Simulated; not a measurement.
# Trans-Cr(H2O)2(hfac)2 (C10H6CrF12O6) (quintet): a spread of methods and bases, part 2 of 2

Gaussian basis; the settings change from run to run.

## (5) B97/cc-pVTZ-DK

Options: restricted open-shell orbitals, atoms shaken by 0.03 Å, density fitting with def2-universal-jkfit.

The input, in.yaml:

```yaml
crystal:
  periodic: [false, false, false]
  atoms:
    - {symbol: Cr, position_ang: [-0.076540, 0.151905, 0.003547]}
    - {symbol: O, position_ang: [0.167881, -0.503374, 2.311089]}
    - {symbol: H, position_ang: [0.142653, 0.266489, 2.923260]}
    - {symbol: H, position_ang: [1.069055, -0.772319, 2.243162]}
    - {symbol: O, position_ang: [0.412005, -0.087652, -2.368057]}
    - {symbol: H, position_ang: [-0.411904, -0.125584, -2.928611]}
    - {symbol: H, position_ang: [0.635795, -1.046746, -2.298991]}
    - {symbol: O, position_ang: [1.907886, 0.022565, 0.140019]}
    - {symbol: C, position_ang: [2.645029, 1.062194, 0.035464]}
    - {symbol: C, position_ang: [4.156083, 0.576418, 0.198108]}
    - {symbol: F, position_ang: [4.452830, -0.242242, -0.748341]}
    - {symbol: F, position_ang: [4.377616, 0.076784, 1.364414]}
    - {symbol: F, position_ang: [4.967014, 1.704923, 0.035006]}
    - {symbol: C, position_ang: [2.345547, 2.373196, -0.132963]}
    - {symbol: C, position_ang: [1.002584, 2.809560, -0.211397]}
    - {symbol: C, position_ang: [0.678535, 4.351754, -0.413609]}
    - {symbol: F, position_ang: [-0.608151, 4.583735, -0.451002]}
    - {symbol: F, position_ang: [1.294140, 4.685693, -1.598216]}
    - {symbol: F, position_ang: [1.331408, 4.994359, 0.527769]}
    - {symbol: O, position_ang: [-0.114249, 2.083430, -0.202785]}
    - {symbol: H, position_ang: [3.169988, 3.111547, -0.239637]}
    - {symbol: O, position_ang: [-2.033325, 0.077677, 0.127489]}
    - {symbol: C, position_ang: [-2.820914, -0.870775, 0.265429]}
    - {symbol: C, position_ang: [-4.304711, -0.488292, 0.519992]}
    - {symbol: F, position_ang: [-4.853076, 0.198035, -0.566650]}
    - {symbol: F, position_ang: [-4.451816, 0.238448, 1.581605]}
    - {symbol: F, position_ang: [-5.154314, -1.570653, 0.611413]}
    - {symbol: C, position_ang: [-2.497063, -2.216334, 0.193677]}
    - {symbol: C, position_ang: [-1.155828, -2.592290, -0.091722]}
    - {symbol: C, position_ang: [-0.857518, -4.177939, -0.151640]}
    - {symbol: F, position_ang: [0.159995, -4.464670, 0.731094]}
    - {symbol: F, position_ang: [-0.344957, -4.405857, -1.415785]}
    - {symbol: F, position_ang: [-1.953954, -4.948793, 0.123949]}
    - {symbol: O, position_ang: [-0.166582, -1.878228, -0.211668]}
    - {symbol: H, position_ang: [-3.236091, -3.030679, 0.343013]}
basis:
  gaussian: {orbitals: cc-pVTZ-DK, fitting: {mean_field: def2-universal-jkfit}}
magnetization: {spin_polarized: false, initial_magnetization: 4}
hamiltonian: {xc: {name: B97}}
scf: {omitted_lower_state_checks: [starts]}
output: {forces: true}
```

The run is started by

```bash
dft run in.yaml --threads 2 --pin off --events-out ev --progress --plain --max-ram 32768MiB --backend cuda --devices 0, --max-vram 18GiB
```

What it wrote:

```text
Functional definition: B97
  name "B97"
  cite "Becke, J. Chem. Phys. 107, 8554 (1997) doi:10.1063/1.475007"
  parameter cx = 0.1943
  parameter cx0 = 0.8094
  parameter cx1 = 0.5073
  parameter cx2 = 0.7481
  parameter css0 = 0.1737
  parameter css1 = 2.3487
  parameter css2 = -2.4868
  parameter cos0 = 0.9454
  parameter cos1 = 0.7471
  parameter cos2 = -4.5961
  exchange = spin_sum(e_x_unif_s*poly(b97_u_x, cx0, cx1, cx2)) + cx*exact_x
  correlation = spin_sum(e_c_pw_same_spin*poly(b97_u_same, css0, css1, css2))
      + integral(e_c_pw_opposite_spin*poly(b97_u_opposite, cos0, cos1, cos2))
these checks for a lower state are left out or cut short: starts
2508 factors; integrals over basis functions are off by at most 8.9e-1 eV
mean field evaluation 1: about -83964.6558 eV, gradient 1.3e2 eV
mean field evaluation 2: about -83964.6546 eV, gradient 1.3e2 eV
mean field evaluation 4: about -83532.9122 eV, gradient 5.1e2 eV
mean field evaluation 8: about -83990.8432 eV, gradient 2.1e-1 eV
mean field -83990.84332372 eV, -3086.6065611084 hartree, gradient 2.7e-5 eV, S^2 6.000000; 0 other end points of the search recorded, 0 dependent functions left out
the calculation of the forces begins
reference -83990.84337346 eV, -3086.6065629364 hartree; 125, 121 occupied and 867, 871 virtual orbitals, 2508 factors
Total energy: -83990.84337346 eV, -3086.6065629364 hartree
Relativity: scalar
Atom 0 at    -0.076540     0.151905     0.003547 Å, force    -0.103444    -0.600723    -0.222172 eV/Å
Atom 1 at     0.167881    -0.503374     2.311089 Å, force    -1.278204     1.137588     0.942123 eV/Å
Atom 2 at     0.142653     0.266489     2.923260 Å, force     0.152625    -0.916948    -0.581653 eV/Å
Atom 3 at     1.069055    -0.772319     2.243162 Å, force     1.139886    -0.259929     0.090090 eV/Å
Atom 4 at     0.412005    -0.087652    -2.368057 Å, force    -1.200594    -1.349985    -1.168946 eV/Å
Atom 5 at    -0.411904    -0.125584    -2.928611 Å, force     1.237439     0.305666     0.787409 eV/Å
Atom 6 at     0.635795    -1.046746    -2.298991 Å, force     0.000537     0.994239    -0.044184 eV/Å
Atom 7 at     1.907886     0.022565     0.140019 Å, force    -0.258156     1.078084    -0.141293 eV/Å
Atom 8 at     2.645029     1.062194     0.035464 Å, force     1.697623    -3.207515     0.791045 eV/Å
Atom 9 at     4.156083     0.576418     0.198108 Å, force    -1.361315     4.435542    -1.205964 eV/Å
Atom 10 at     4.452830    -0.242242    -0.748341 Å, force     0.657689    -1.609297    -1.155415 eV/Å
Atom 11 at     4.377616     0.076784     1.364414 Å, force     0.435804    -0.901094     1.564665 eV/Å
Atom 12 at     4.967014     1.704923     0.035006 Å, force    -0.069022    -0.949742     0.355138 eV/Å
Atom 13 at     2.345547     2.373196    -0.132963 Å, force    -0.643023     2.141059    -0.326264 eV/Å
Atom 14 at     1.002584     2.809560    -0.211397 Å, force    -3.373099    -0.885509    -0.494033 eV/Å
Atom 15 at     0.678535     4.351754    -0.413609 Å, force     2.112094    -2.871466    -1.190438 eV/Å
Atom 16 at    -0.608151     4.583735    -0.451002 Å, force     0.101261     0.684586     0.075995 eV/Å
Atom 17 at     1.294140     4.685693    -1.598216 Å, force    -0.933082     0.384522     0.308120 eV/Å
Atom 18 at     1.331408     4.994359     0.527769 Å, force    -0.299991     1.335316     0.957020 eV/Å
Atom 19 at    -0.114249     2.083430    -0.202785 Å, force     3.380950     1.914042     0.346034 eV/Å
Atom 20 at     3.169988     3.111547    -0.239637 Å, force    -0.873119    -0.666580     0.206288 eV/Å
Atom 21 at    -2.033325     0.077677     0.127489 Å, force    -0.144045     1.359223     0.014225 eV/Å
Atom 22 at    -2.820914    -0.870775     0.265429 Å, force    -1.028382    -0.814940    -0.032930 eV/Å
Atom 23 at    -4.304711    -0.488292     0.519992 Å, force    -1.833717    -0.807061    -2.379768 eV/Å
Atom 24 at    -4.853076     0.198035    -0.566650 Å, force     1.148937    -0.235878     1.008383 eV/Å
Atom 25 at    -4.451816     0.238448     1.581605 Å, force    -0.012850     0.760449     1.044087 eV/Å
Atom 26 at    -5.154314    -1.570653     0.611413 Å, force     1.071570     0.418981     0.392443 eV/Å
Atom 27 at    -2.497063    -2.216334     0.193677 Å, force     0.230256    -1.461680    -0.181400 eV/Å
Atom 28 at    -1.155828    -2.592290    -0.091722 Å, force    -1.947139    -2.082679     1.149080 eV/Å
Atom 29 at    -0.857518    -4.177939    -0.151640 Å, force     0.903931     1.215571    -0.167251 eV/Å
Atom 30 at     0.159995    -4.464670     0.731094 Å, force    -1.465269    -0.091838    -0.875758 eV/Å
Atom 31 at    -0.344957    -4.405857    -1.415785 Å, force    -0.977500    -0.522660     1.310863 eV/Å
Atom 32 at    -1.953954    -4.948793     0.123949 Å, force     1.709572     0.597560    -0.637200 eV/Å
Atom 33 at    -0.166582    -1.878228    -0.211668 Å, force     1.269115     0.489192    -0.353731 eV/Å
Atom 34 at    -3.236091    -3.030679     0.343013 Å, force     0.552665     0.983906    -0.184609 eV/Å
Dipole moment:     0.240436    -0.003806     0.206672 e Å
Checks for a lower state left out: starts
```

It took 40 s on 1 × H100 (card shared with other runs) with 2 threads of AMD EPYC 7R13, shared host; peak host memory 2.4 GiB.

Largest force 4.794 eV/Å, dipole 1.52 D.

## (6) The runs in one table

| level | charge | multiplicity | geometry | functions | energy (eV) | time |
| --- | --- | --- | --- | --- | --- | --- |
| r2SCAN0/cc-pVDZ | -1 | 2 | shaken | 465 | -83727.904 | 31 s |
| rPW86-PBE/cc-pVTZ-DK | 0 | 5 | shaken | 992 | -84095.594 | 3.1 min |
| LC-wPBE/def2-TZVP | 0 | 7 | relaxed | 949 | -83761.913 | 35 s |
| B97/cc-pVTZ-DK | 0 | 5 | shaken | 992 | -83990.843 | 40 s |

## (7) What came out

What follows sums up all 2 parts.

| quantity | value |
| --- | --- |
| runs | 4 |
| quickest | r2SCAN0/cc-pVDZ, 31 s |
| slowest | rPW86-PBE/cc-pVTZ-DK, 3.1 min |

What this shows: The runs differ in state or geometry as well as level, so their energies can't be set against each other. Run time spans a factor of 6, from r2SCAN0/cc-pVDZ to rPW86-PBE/cc-pVTZ-DK. The jobs differ in tasks and options as well as level.
